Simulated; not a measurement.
# SnH2 (triplet): one geometry, many settings at distance Sn1–H2 = 3.100 Å

What do other methods and options give for SnH2 (triplet) at this geometry, and how long do they take?

The runs use an electronic-structure code, Gaussian basis; the settings change from run to run.

19 further runs of the same task are left out: 16 that didn't finish, 3 set aside as unsound or not needed.

### Step 1. The geometry

The geometry derives from a PBE0/def2-TZVP stationary point (not a proven minimum). One bond is set to the value named and the two fragments are kept rigid. No spin-orbit coupling is included. Elements past krypton take def2 core potentials.

3 atoms, charge 0, spin multiplicity 3.

Atoms are counted from 1 here; the program's logs count them from 0.

Bond lengths: Sn1–H3 1.715 Å.

Coordinates:

```xyz
3
charge 0, multiplicity 3
Sn    0.0000   -0.0202    0.0100
H     0.0000    1.5376   -2.6701
H     0.0000    0.8416    1.4928
```

### Step 2. BCCD(T) on UHF/def2-TZVP

File in.yaml:

```yaml
crystal:
  periodic: [false, false, false]
  atoms:
    - {symbol: Sn, position_ang: [0.000000, -0.020202, 0.009997]}
    - {symbol: H, position_ang: [0.000000, 1.537622, -2.670149]}
    - {symbol: H, position_ang: [0.000000, 0.841642, 1.492750]}
basis:
  gaussian: {orbitals: def2-TZVP}
magnetization: {spin_polarized: true, initial_magnetization: 2}
correlation: {method: bccd_t, electrons: outside_noble_gas}
scf: {omitted_lower_state_checks: [cluster_reference]}
```

The run is started by

```sh
> dft run in.yaml --threads 1 --pin off --events-out ev --progress --plain --max-ram 2393MiB
```

Log, cut to the lines that bear on the results:

```text
Functional definition: HF
  name "HF"
  cite "Fock, Z. Phys. 61, 126 (1930) doi:10.1007/BF01340294"
  parent pbe
[...]
580 factors; integrals over basis functions are off by at most 5.6e-4 eV
[...]
mean field -5834.19119093 eV, -214.4025717099 hartree, gradient 1.9e-6 eV, S^2 2.057028; 9 other end points of the search recorded, 0 dependent functions left out
9 core orbitals not correlated: weight in the atoms' cores, before any rotation towards them, 0.999 or more for the frozen orbitals, at most 0.001 for the correlated occupied ones
reference -5834.19119093 eV, -214.4025717099 hartree; 4, 2 occupied and 49, 51 virtual orbitals, 580 factors
second order -1.74771680 eV of doubles, -0.00000000 eV of singles
cycle   1  -2.10935623 eV  change   -3.6e-1 eV  update   5.8e-2
[...]
cycle  16  -2.29175231 eV  change   -5.2e-7 eV  update   3.7e-6
perturbative correction -0.06170486 eV, -0.0022676117 hartree
Total energy: -5836.54464810 eV, -214.4890596654 hartree
Checks for a lower state left out: cluster_reference
```

Wall time 4.9 s (1 thread of Intel Xeon Platinum 8259CL at 2.50GHz, shared host).

From the report: ⟨S²⟩ of the determinant 2.057 (pure triplet: 2.00); correlation -2.3535 eV; largest double amplitude 0.06.

### Step 3. NEVPT2(2,8)/def2-SVP

File in.yaml:

```yaml
crystal:
  periodic: [false, false, false]
  atoms:
    - {symbol: Sn, position_ang: [0.000000, -0.020202, 0.009997]}
    - {symbol: H, position_ang: [0.000000, 1.537622, -2.670149]}
    - {symbol: H, position_ang: [0.000000, 0.841642, 1.492750]}
basis:
  gaussian: {orbitals: def2-SVP}
magnetization: {spin_polarized: false, initial_magnetization: 2}
correlation: {method: sc_nevpt2, electrons: outside_noble_gas, active_space: {window: {electrons: 2, orbitals: 8}}}
```

Same command.

Log, cut to the lines that bear on the results:

```text
Functional definition: HF
  name "HF"
  cite "Fock, Z. Phys. 61, 126 (1930) doi:10.1007/BF01340294"
  parent pbe
[...]
446 factors; integrals over basis functions are off by at most 5.1e-4 eV
[...]
mean field -5833.89256669 eV, -214.3915974714 hartree, gradient 1.4e-6 eV, S^2 2.000000; 6 other end points of the search recorded, 0 dependent functions left out
reference -5833.89256669 eV, -214.3915974714 hartree; 13, 11 occupied and 23, 25 virtual orbitals, 446 factors
state -5833.89728179 eV, -214.3917707480 hartree
state -5833.89728179 eV, -214.3917707480 hartree; corrected -5835.30874884 eV, -214.4436412056 hartree
WARN: 6 active orbitals are nearly empty or full. The corrections depend on them more than the energy does, and are more stable in an active space without them
Total energy: -5835.30874884 eV, -214.4436412056 hartree
```

Run time: 19 s. Hardware: 1 thread of Intel Xeon Platinum 8259CL at 2.50GHz, shared host.

From the report: 32 determinants; active occupations 1.00, 1.00, 0.00, 0.00, 0.00, 0.00, 0.00, 0.00. The report marks this result as in doubt.

### Step 4. HF/def2-SVP

in.yaml, as its differences from that of step 3:

```diff
@@ -9,2 +9,3 @@
 magnetization: {spin_polarized: false, initial_magnetization: 2}
-correlation: {method: sc_nevpt2, electrons: outside_noble_gas, active_space: {window: {electrons: 2, orbitals: 8}}}
+hamiltonian: {xc: hf}
+output: {orbitals: {seedname: orbitals}}
```

Same command.

Log:

```text
Functional definition: HF
  name "HF"
  cite "Fock, Z. Phys. 61, 126 (1930) doi:10.1007/BF01340294"
  parent pbe
  exchange = exact_x
  correlation = 0
446 factors; integrals over basis functions are off by at most 5.1e-4 eV
mean field evaluation 1: about -5832.5189 eV, gradient 6.3e0 eV
mean field evaluation 2: about -5832.5390 eV, gradient 6.3e0 eV
mean field evaluation 4: about -5833.8381 eV, gradient 1.9e0 eV
mean field evaluation 8: about -5833.8919 eV, gradient 1.5e-1 eV
mean field evaluation 16: about -5833.8926 eV, gradient 2.9e-6 eV
mean field evaluation 32: about -5833.6803 eV, gradient 7.8e-1 eV
mean field evaluation 64: about -5833.8696 eV, gradient 4.7e-1 eV
mean field -5833.89256669 eV, -214.3915974714 hartree, gradient 3.0e-6 eV, S^2 2.000000; 3 other end points of the search recorded, 0 dependent functions left out
reference -5833.89256669 eV, -214.3915974714 hartree; 13, 11 occupied and 23, 25 virtual orbitals, 446 factors
Total energy: -5833.89256669 eV, -214.3915974714 hartree
```

Wall time 0.84 s (1 thread of Intel Xeon Platinum 8259CL at 2.50GHz, shared host).

### Step 5. NEVPT4(SD)(2,8)/def2-SVP

in.yaml, as its differences from that of step 4:

```diff
@@ -9,3 +9,3 @@
 magnetization: {spin_polarized: false, initial_magnetization: 2}
-hamiltonian: {xc: hf}
-output: {orbitals: {seedname: orbitals}}
+correlation: {method: fic_nevpt4_sd, electrons: outside_noble_gas, active_space: {window: {electrons: 2, orbitals: 8}}}
+scf: {lower_state_search: light}
```

The command is unchanged.

Log, cut to the lines that bear on the results:

```text
Functional definition: HF
  name "HF"
  cite "Fock, Z. Phys. 61, 126 (1930) doi:10.1007/BF01340294"
  parent pbe
[...]
446 factors; integrals over basis functions are off by at most 5.1e-4 eV
[...]
mean field -5833.89256669 eV, -214.3915974714 hartree, gradient 1.4e-6 eV, S^2 2.000000; 6 other end points of the search recorded, 0 dependent functions left out
reference -5833.89256669 eV, -214.3915974714 hartree; 13, 11 occupied and 23, 25 virtual orbitals, 446 factors
state -5833.89728179 eV, -214.3917707480 hartree
state -5833.89728179 eV, -214.3917707480 hartree; corrected -5835.88424405 eV, -214.4647902644 hartree
WARN: 6 active orbitals are nearly empty or full. The corrections depend on them more than the energy does, and are more stable in an active space without them
Total energy: -5835.88424405 eV, -214.4647902644 hartree
```

Wall time 20 s (1 thread of Intel Xeon Platinum 8259CL at 2.50GHz, shared host).

From the report: 32 determinants; active occupations 1.00, 1.00, 0.00, 0.00, 0.00, 0.00, 0.00, 0.00. The report marks this result as in doubt.

### Step 6. CCSDT(Q) on UHF/def2-SVPD

File in.yaml:

```yaml
crystal:
  periodic: [false, false, false]
  atoms:
    - {symbol: Sn, position_ang: [0.000000, -0.020202, 0.009997]}
    - {symbol: H, position_ang: [0.000000, 1.537622, -2.670149]}
    - {symbol: H, position_ang: [0.000000, 0.841642, 1.492750]}
basis:
  gaussian: {orbitals: def2-SVPD}
magnetization: {spin_polarized: true, initial_magnetization: 2}
correlation: {method: ccsdt_q, electrons: outside_noble_gas, diis_vectors: 1}
scf: {lower_state_search: full}
```

Same command.

Log, cut to the lines that bear on the results:

```text
Functional definition: HF
  name "HF"
  cite "Fock, Z. Phys. 61, 126 (1930) doi:10.1007/BF01340294"
  parent pbe
[...]
989 factors; integrals over basis functions are off by at most 1.4e-7 eV
[...]
mean field -5834.01855080 eV, -214.3962273022 hartree, gradient 2.6e-6 eV, S^2 2.056281; 22 other end points of the search recorded, 0 dependent functions left out
determinant -5834.01855080 eV, -214.3962273022 hartree, with singles and doubles -5836.13488512 eV, -214.4740011539 hartree
determinant -5833.79041695 eV, -214.3878435376 hartree, with singles and doubles -5835.92226040 eV, -214.4661873394 hartree
determinant -5832.93038215 eV, -214.3562378419 hartree, with singles and doubles -5834.68955604 eV, -214.4208862899 hartree
determinant -5831.90998860 eV, -214.3187390706 hartree, with singles and doubles -5835.60708842 eV, -214.4546049828 hartree
[...]
determinant -5834.01855080 eV, -214.3962273022 hartree, with singles and doubles -5836.13538741 eV, -214.4740196125 hartree
determinant -5833.79041695 eV, -214.3878435376 hartree, with singles and doubles -5835.91718713 eV, -214.4660009003 hartree
determinant -5831.90998860 eV, -214.3187390706 hartree, with singles and doubles -5836.02469755 eV, -214.4699518353 hartree
9 core orbitals not correlated: weight in the atoms' cores, before any rotation towards them, 0.999 or more for the frozen orbitals, at most 0.001 for the correlated occupied ones
reference -5834.01855080 eV, -214.3962273022 hartree; 4, 2 occupied and 35, 37 virtual orbitals, 989 factors
second order -1.54085398 eV of doubles, -0.00000000 eV of singles
cycle   1  -1.90986390 eV  change   -3.7e-1 eV  update   6.3e-2
[...]
cycle  10  -2.17909857 eV  change   -5.1e-8 eV  update   2.9e-7
perturbative correction -0.00136346 eV, -0.0000501063 hartree
Total energy: -5836.19901284 eV, -214.4763578040 hartree
```

Wall time 53 s (1 thread of Intel Xeon Platinum 8259CL at 2.50GHz, shared host); peak memory 0.25 GiB.

From the report: ⟨S²⟩ of the determinant 2.056 (pure triplet: 2.00); correlation -2.1805 eV; T1 0.027; largest double amplitude 0.07.

### Step 7. All runs side by side

Where basis and cores are those of an earlier FCI/def2-SVP run (-5836.0446 eV), and the state is the same kind, the miss against it is given. † marks a result that the program doubts.

| level | correlated | functions | energy (eV) | from FCI (meV) | time |
| --- | --- | --- | --- | --- | --- |
| BCCD(T) on UHF/def2-TZVP | outside noble gas | 62 | -5836.5446 |  | 4.9 s |
| NEVPT2(2,8)/def2-SVP † | outside noble gas | 36 | -5835.3087 | 735.9 | 19 s |
| HF/def2-SVP |  | 36 | -5833.8926 | 2152.1 | 0.84 s |
| NEVPT4(SD)(2,8)/def2-SVP † | outside noble gas | 36 | -5835.8842 | 160.4 | 20 s |
| CCSDT(Q) on UHF/def2-SVPD | outside noble gas | 48 | -5836.1990 |  | 53 s |

### Step 8. What came out

| quantity | value |
| --- | --- |
| runs | 5 |
| quickest | HF/def2-SVP, 0.84 s |
| slowest | CCSDT(Q) on UHF/def2-SVPD, 53 s |

**Reading.** Total energies in different bases, with other cores or another treatment of relativity can't be set against each other. CCSDT(Q) on UHF/def2-SVPD took 63 times as long as HF/def2-SVP; the jobs differ in more than the method. Among the correlated runs with a miss given, it spans +160 to +736 meV. Hartree-Fock, CASSCF and CASCI lack dynamic correlation by design.
